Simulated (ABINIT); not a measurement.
Crystal: TaF3.

```
CELL_PARAMETERS angstrom
3.90120 0.00000 0.00000
0.00000 3.90120 0.00000
0.00000 0.00000 3.90120
ATOMIC_POSITIONS crystal
Ta 0.00000 0.00000 0.00000
F 0.00000 0.00000 0.50000
F 0.00000 0.50000 0.00000
F 0.50000 0.00000 0.00000
```

Base run:

| Property | Result |
| --- | --- |
| Program | ABINIT 10.8.3 (patched build) |
| Functional | RPBE |
| Potentials or basis | JTH PAW PBE v2.0 |
| Cutoff | 762 eV |
| k mesh | 7 × 7 × 7 |
| Occupations | fermi-dirac, width 0.05 eV |
| Spin | no spin polarisation |

Its results: band gap on the k mesh none (metal or under the smearing width); pressure 28.3 GPa.

Task: The run is repeated on the same cell with these changes: functional from RPBE to PBE. What comes out?

Result: Band gap on the k mesh none (metal or under the smearing width); pressure 24.7 GPa.

PBE binds more tightly than RPBE, so the same cell stands under less pressure.

Caveats: spin-orbit coupling is left out, which moves the levels of the heavy elements; the atomic spheres overlap; the pressure on the cell as given is tens of GPa (some runs); the PAW data sets were made with another functional, which shifts forces and pressure a little (some runs).

Wall time of the runs with 4 atoms in the input: PBE band structure, 2.3 min; RPBE band structure, 2.5 min. They ran on one thread of Arm Neoverse V1. Launch command: `abinit run.abi > log 2>&1`. Each time covers all that its run computed. The hosts were shared with other jobs.
